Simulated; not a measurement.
# Si3Sb4: from a guess to a relaxed structure, part 4 of 4

The task: take a trial cell of Si3Sb4 to zero force and stress.

DFT PBE, scalar-relativistic, plane waves, PAW. The steps go on from the part before.

### 5 Changed: ecutwfc 25.7 Ry, mp_grid.grid [18, 18, 6], pseudopotentials.kind paw, pseudopotentials.source jth

input.yaml reads:

```yaml
crystal:
  lattice:
    - [3.8830709911, 0.0, 0.0]
    - [-1.9415354956, 3.3628381229, 0.0]
    - [0.0, 0.0, 12.9634560721]
  atoms:
    - { symbol: Si, position: [0.0, 0.0, 0.2119881635] }
    - { symbol: Si, position: [0.0, 0.0, 0.7880118365] }
    - { symbol: Si, position: [0.0, 0.0, 0.5] }
    - { symbol: Sb, position: [0.3333333333, 0.6666666667, 0.3691030891] }
    - { symbol: Sb, position: [0.6666666667, 0.3333333333, 0.6308969109] }
    - { symbol: Sb, position: [0.6666666667, 0.3333333333, 0.9058803393] }
    - { symbol: Sb, position: [0.3333333333, 0.6666666667, 0.0941196607] }
basis:
  ecutwfc: "25.7 Ry"
kpoints:
  mp_grid: { grid: [18, 18, 6] }
hamiltonian:
  xc: pbe
  pseudopotentials: { kind: paw, source: jth }
scf:
  occupations: { method: gaussian, width: 0.1 }
output:
  forces: true
  eigenvalues: true
  stress: true
```

Started as:

```sh
dft run input.yaml --threads 1 --pin off --max-ram 2048MiB --backend cpu --events-out ev --progress --plain --runs-dir out
```

The log of the run, cut to the lines that bear on the results:

```text
Warning: basis.ecutwfc = 349.6663132609458 eV is below the records' recommended 1950 eV, and the density's cutoff is lower with it unless basis.ecutrho_ratio is high enough to keep the records' density cutoff: compare with a run at a higher cutoff
Warning: <dir> the checks of this Si dataset prove no rule for summing its radial tables, as where they were carried onto another mesh than they were made on, and Gregory's rule is taken, under which a leading mesh point left out moves its sums only by what lay on the interval it spanned. [...]
Warning: <dir> the checks of this Sb dataset prove no rule for summing its radial tables, as where they were carried onto another mesh than they were made on, and Gregory's rule is taken, under which a leading mesh point left out moves its sums only by what lay on the interval it spanned. [...]
Warning: RAYON_NUM_THREADS=1 ignored (pool sized by the plan → 1); use --threads N
[...]
SCF converged after 9 iterations
Free energy (F): -27801.046238 eV
[...]
E sigma→0 (E₀):  -27801.037689 eV
Entropy (-TS):   -0.017098 eV (-2.443 meV/atom)
Fermi energy:    9.694321 eV
[...]
--- Forces (eV/Å), atoms counted from 1 ---
  atom   1  Si    -0.00000000    -0.00000000    -0.02254427
  atom   2  Si    -0.00000000     0.00000000     0.02254427
  atom   3  Si     0.00000000    -0.00000000     0.00000000
  atom   4  Sb     0.00000000     0.00000000     0.02829329
  atom   5  Sb    -0.00000000    -0.00000000    -0.02829329
  atom   6  Sb    -0.00000000    -0.00000000    -0.02173596
  atom   7  Sb     0.00000000     0.00000000     0.02173596
[...]
--- Stress (GPa, compression-positive) ---
        0.059950      -0.000000      -0.000000
       -0.000000       0.059950       0.000000
       -0.000000       0.000000       0.070813
  P = ⅓ Tr σ = 0.0636 GPa (0.636 kbar)
--- Band table (eV; the first three rows and the last of 202) ---
[...]
```

Wall time 52 s (1 thread of Arm Neoverse V2, shared host); peak memory 0.89 GiB.

```csv
run,ending,energy change,pressure (GPa),gap (eV),force (eV/Å),cycles,time
step 4,converged,-,0.0,0.00,0.00,-,3.7 min
variant,converged,not comparable,0.1,0.00,0.03,9,52 s
```

After a change of potentials the difference of the totals has no physical meaning; the largest force goes from 0.00 to 0.03 eV/Å. The cutoff and k-point mesh changed too. The cutoff is under what these potentials recommend, as the log warns, so basis error is mixed in.

### 6 Outcome

What follows sums up all 4 parts. Changes of volume or cell count from the first structure of part 1.

```
                              quantity                                                                        value
symmetry at the end (tolerance 0.05 Å)                                                  space group P-3m1 (No. 164)
                     conventional cell  a = 3.883 Å, b = 3.883 Å, c = 12.963 Å, α = 90.00°, β = 90.00°, γ = 120.00°
                                volume                                                                24.18 Å³/atom
              energy over the elements                                                                +0.34 eV/atom
                       gap on the mesh                                                                 none (metal)
```

The space group P-3m1 (No. 164) is kept, and the volume per atom grows by 17.0 % from the first guess. With a positive formation energy it can't be a ground state. No finished test with a distortion of lower symmetry is shown, so the end may be a saddle point. The runs treat Sb without spin-orbit coupling.
